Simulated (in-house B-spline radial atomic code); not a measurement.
# Re⁵⁹⁺: excited configurations

Wanted: excitation energies of Re⁵⁹⁺ as differences of total energies (ΔSCF).

Method: Dirac-Hartree-Fock, average of configuration, Fermi nucleus, basis-set limit. Code: in-house B-spline radial atomic code version 1.

### Step 1. Starting point

| Item | Value |
| --- | --- |
| element | rhenium (Z = 75) |
| charge | +59 |
| electrons | 16 |
| configuration | [Ne] 3s2 3p4 |
| Hamiltonian | Dirac-Coulomb |
| nucleus | Fermi, rms radius 5.370 fm |

Outer shells as boxes (Hund's rule):

[Ne] 3s2 3p4
```
[Ne] core
3s [↑↓]
3p [↑↓][↑ ][↑ ]
```

The boxes draw the filling by Hund's rule, which heavy ions in jj coupling don't follow; these runs average over all states of the configuration.

The run's settings:

```ini
Z = 75
electrons = 16.0
configuration = [Ne] 3s2 3p4
hamiltonian = dirac
method = hf
spin_polarised = False
nucleus = fermi
rms_radius = 5.3698
mass_number = 187
atomic_mass = 186.955752217
speed_of_light = 137.035999084
```

The reference is known from an earlier run: -12902.377932 hartree in all. Up to eight levels, counted from the top:

| orbital | occupation | energy (eV) | <r> (bohr) |
| --- | --- | --- | --- |
| 1s1/2 | 2 | -76754.3 | 0.01803 |
| 2s1/2 | 2 | -17071.7 | 0.07465 |
| 2p1/2 | 2 | -16542.6 | 0.06179 |
| 2p3/2 | 4 | -15068.2 | 0.06954 |
| 3s1/2 | 2 | -6760.00 | 0.1826 |
| 3p1/2 | 1.33333 | -6564.75 | 0.1717 |
| 3p3/2 | 2.66667 | -6181.39 | 0.1834 |

### Step 2. [Ne] 3s2 3p3 5d1

The settings differ from step 1 so:

```diff
@@ -2,3 +2,3 @@
 electrons = 16.0
-configuration = [Ne] 3s2 3p4
+configuration = [Ne] 3s2 3p3 5d1
 hamiltonian = dirac
```

From the run's result record (rounded, not every field):

```text
{
  "status": "converged",
  "iterations": 7,
  "energy [hartree]": {"total": -12745.658594, "kinetic": 14799.8519191, "nuclear": -28643.7907051, "coulomb": 1256.05664986, "exact_exchange": -157.776457911},
  "breit [hartree]": {"gaunt": 16.48106, "retardation": -1.534861, "frequency_dependence": -0.3189519},
  "qed [hartree]": {"self_energy": 14.64129, "uehling": -2.807616, "wichmann_kroll": 0.1136978},
  "recoil [hartree]": 0.02733688,
  "total_with_corrections [hartree]": -12719.0566403,
  "orbitals [hartree, bohr; first row names the columns]": [
    ["name", "occ", "eps", "<r>"],
    ["1s1/2", 2.0, -2825.5324, 0.018028],
    ["2s1/2", 2.0, -631.20149, 0.07459],
    ["2p1/2", 2.0, -611.89492, 0.06174],
    ["2p3/2", 4.0, -557.60032, 0.069475],
    ["3s1/2", 2.0, -250.63588, 0.18203],
    ["3p1/2", 1.0, -243.90609, 0.17106],
    ["3p3/2", 2.0, -229.71667, 0.18259],
    ["5d3/2", 0.4, -75.498633, 0.54544],
    ["5d5/2", 0.6, -74.848052, 0.55083]
  ],
  "sum_r [bohr^k]": {"-1": 381.9493, "1": 2.035585, "2": 0.5758914},
  "energy_minus_base [hartree]": 156.719338,
  "energy_minus_base_with_corrections [hartree]": 156.44306
}
```

It took 0.4 s on 1 thread, shared host.

energy_minus_base is the energy less that of the reference run.

### Step 3. Configuration [He] 2s2 2p5 3s2 3p4 6s1

The settings differ from step 2 so:

```diff
@@ -2,3 +2,3 @@
 electrons = 16.0
-configuration = [Ne] 3s2 3p3 5d1
+configuration = [He] 2s2 2p5 3s2 3p4 6s1
 hamiltonian = dirac
```

Results of the run:

```text
{
  "status": "converged",
  "iterations": 7,
  "energy [hartree]": {"total": -12386.4462444, "kinetic": 14410.9091065, "nuclear": -27815.9079034, "coulomb": 1162.45168754, "exact_exchange": -143.899134937},
  "breit [hartree]": {"gaunt": 15.44003, "retardation": -1.416915, "frequency_dependence": -0.2831668},
  "qed [hartree]": {"self_energy": 14.63424, "uehling": -2.813184, "wichmann_kroll": 0.1138741},
  "recoil [hartree]": 0.02719408,
  "total_with_corrections [hartree]": -12360.7441727,
  "orbitals [hartree, bohr; first row names the columns]": [
    ["name", "occ", "eps", "<r>"],
    ["1s1/2", 2.0, -2836.0444, 0.01802],
    ["2s1/2", 2.0, -636.77806, 0.074339],
    ["2p1/2", 1.6667, -619.24185, 0.061301],
    ["2p3/2", 3.3333, -564.48345, 0.068946],
    ["3s1/2", 2.0, -253.12978, 0.181],
    ["3p1/2", 1.3333, -246.29753, 0.17011],
    ["3p3/2", 2.6667, -231.87684, 0.18164],
    ["6s1/2", 1.0, -55.572976, 0.80954]
  ],
  "sum_r [bohr^k]": {"-1": 370.9109, "1": 2.399446, "2": 0.9951184},
  "energy_minus_base [hartree]": 515.931687,
  "energy_minus_base_with_corrections [hartree]": 514.755528
}
```

Run time: 0.31 s. Hardware: 1 thread, shared host.

### Step 4. Configuration [Ne] 3s1 3p4 6f1

The settings differ from step 3 so:

```diff
@@ -2,3 +2,3 @@
 electrons = 16.0
-configuration = [He] 2s2 2p5 3s2 3p4 6s1
+configuration = [Ne] 3s1 3p4 6f1
 hamiltonian = dirac
```

Results of the run:

```text
{
  "status": "converged",
  "iterations": 7,
  "energy [hartree]": {"total": -12704.7655383, "kinetic": 14731.9308241, "nuclear": -28527.393851, "coulomb": 1245.5995787, "exact_exchange": -154.902090011},
  "breit [hartree]": {"gaunt": 16.53339, "retardation": -1.554474, "frequency_dependence": -0.3331708},
  "qed [hartree]": {"self_energy": 14.43152, "uehling": -2.766012, "wichmann_kroll": 0.1120825},
  "recoil [hartree]": 0.02692029,
  "total_with_corrections [hartree]": -12678.3152806,
  "orbitals [hartree, bohr; first row names the columns]": [
    ["name", "occ", "eps", "<r>"],
    ["1s1/2", 2.0, -2826.0437, 0.018029],
    ["2s1/2", 2.0, -631.58014, 0.074658],
    ["2p1/2", 2.0, -612.50197, 0.061737],
    ["2p3/2", 4.0, -558.20114, 0.069471],
    ["3s1/2", 1.0, -251.69245, 0.18186],
    ["3p1/2", 1.3333, -244.12254, 0.17102],
    ["3p3/2", 2.6667, -229.88928, 0.1826],
    ["6f5/2", 0.42857, -50.874063, 0.78313],
    ["6f7/2", 0.57143, -50.717508, 0.78605]
  ],
  "sum_r [bohr^k]": {"-1": 380.3968, "1": 2.268358, "2": 0.9318228},
  "energy_minus_base [hartree]": 197.612393,
  "energy_minus_base_with_corrections [hartree]": 197.18442
}
```

Run time: 0.43 s. Hardware: 1 thread, shared host.

### Step 5. Run with [He] 2s2 2p5 3s2 3p4 4d1

The settings differ from step 4 so:

```diff
@@ -2,3 +2,3 @@
 electrons = 16.0
-configuration = [Ne] 3s1 3p4 6f1
+configuration = [He] 2s2 2p5 3s2 3p4 4d1
 hamiltonian = dirac
```

Results of the run:

```text
{
  "status": "converged",
  "iterations": 7,
  "energy [hartree]": {"total": -12449.9514836, "kinetic": 14471.1141969, "nuclear": -27969.6734959, "coulomb": 1192.86580739, "exact_exchange": -144.257991986},
  "breit [hartree]": {"gaunt": 15.47008, "retardation": -1.426001, "frequency_dependence": -0.2833782},
  "qed [hartree]": {"self_energy": 14.60826, "uehling": -2.808224, "wichmann_kroll": 0.1136793},
  "recoil [hartree]": 0.02718992,
  "total_with_corrections [hartree]": -12424.2498733,
  "orbitals [hartree, bohr; first row names the columns]": [
    ["name", "occ", "eps", "<r>"],
    ["1s1/2", 2.0, -2833.8382, 0.01802],
    ["2s1/2", 2.0, -634.62346, 0.074358],
    ["2p1/2", 1.6667, -617.0709, 0.061315],
    ["2p3/2", 3.3333, -562.33198, 0.068965],
    ["3s1/2", 2.0, -251.36979, 0.18124],
    ["3p1/2", 1.3333, -244.51191, 0.17034],
    ["3p3/2", 2.6667, -230.13385, 0.18192],
    ["4d3/2", 0.4, -119.87225, 0.32497],
    ["4d5/2", 0.6, -118.55708, 0.32941]
  ],
  "sum_r [bohr^k]": {"-1": 372.9611, "1": 1.919186, "2": 0.3860599},
  "energy_minus_base [hartree]": 452.426448,
  "energy_minus_base_with_corrections [hartree]": 451.249827
}
```

Run time: 0.42 s. Hardware: 1 thread, shared host.

### Step 6. Run with [Ne] 3s1 3p4 4d1

The settings differ from step 5 so:

```diff
@@ -2,3 +2,3 @@
 electrons = 16.0
-configuration = [He] 2s2 2p5 3s2 3p4 4d1
+configuration = [Ne] 3s1 3p4 4d1
 hamiltonian = dirac
```

Results of the run:

```text
{
  "status": "converged",
  "iterations": 7,
  "energy [hartree]": {"total": -12772.5198864, "kinetic": 14801.4335769, "nuclear": -28694.1701945, "coulomb": 1275.64194356, "exact_exchange": -155.425212318},
  "breit [hartree]": {"gaunt": 16.59376, "retardation": -1.568674, "frequency_dependence": -0.333212},
  "qed [hartree]": {"self_energy": 14.43092, "uehling": -2.765673, "wichmann_kroll": 0.1120688},
  "recoil [hartree]": 0.0268962,
  "total_with_corrections [hartree]": -12746.0238088,
  "orbitals [hartree, bohr; first row names the columns]": [
    ["name", "occ", "eps", "<r>"],
    ["1s1/2", 2.0, -2823.8061, 0.018029],
    ["2s1/2", 2.0, -629.50462, 0.074678],
    ["2p1/2", 2.0, -610.38123, 0.061756],
    ["2p3/2", 4.0, -556.11032, 0.069496],
    ["3s1/2", 1.0, -250.04245, 0.18208],
    ["3p1/2", 1.3333, -242.43419, 0.17125],
    ["3p3/2", 2.6667, -228.24247, 0.18288],
    ["4d3/2", 0.4, -119.31271, 0.32658],
    ["4d5/2", 0.6, -118.03036, 0.33095]
  ],
  "sum_r [bohr^k]": {"-1": 382.6205, "1": 1.814192, "2": 0.3577844},
  "energy_minus_base [hartree]": 129.858045,
  "energy_minus_base_with_corrections [hartree]": 129.475892
}
```

Wall time 0.41 s (1 thread, shared host).

### Step 7. All configurations in order

| net move | configuration | energy above the reference (eV) | with Breit, QED, recoil (eV) | largest <r> (bohr) |
| --- | --- | --- | --- | --- |
| 3s → 4d | [Ne] 3s1 3p4 4d1 | 3533.62 | 3523.22 | 0.331 |
| 3p → 5d | [Ne] 3s2 3p3 5d1 | 4264.55 | 4257.03 | 0.551 |
| 3s → 6f | [Ne] 3s1 3p4 6f1 | 5377.31 | 5365.66 | 0.786 |
| 2p → 4d | [He] 2s2 2p5 3s2 3p4 4d1 | 12311.2 | 12279.1 | 0.329 |
| 2p → 6s | [He] 2s2 2p5 3s2 3p4 6s1 | 14039.2 | 14007.2 | 0.810 |

Quantum defects of the promoted electron, δ = n − ζ/√(−2ε) with ζ = 60 and ε its orbital energy in hartree:

| promotion | δ |
| --- | --- |
| 3s → 4d | 0.103 |
| 3p → 5d | 0.105 |
| 3s → 6f | 0.047 |
| 2p → 4d | 0.112 |
| 2p → 6s | 0.309 |

At the bottom stands 3s → 4d (3533.62 eV), at the top 2p → 6s (14039.2 eV). 2 of them lie more than 2 % above the ionisation threshold that Koopmans' theorem gives (6181.39 eV), where such states can decay by emitting an electron. Of those tabulated, the defect is largest for 6s (0.31) and least for 6f (0.05); at this charge much of the defect is relativistic. Two partly filled shells share a symmetry and can mix in the average, which may lower the energy, for: 2p → 4d; 2p → 6s. These are averages over configurations, without correlation, not spectroscopic levels.
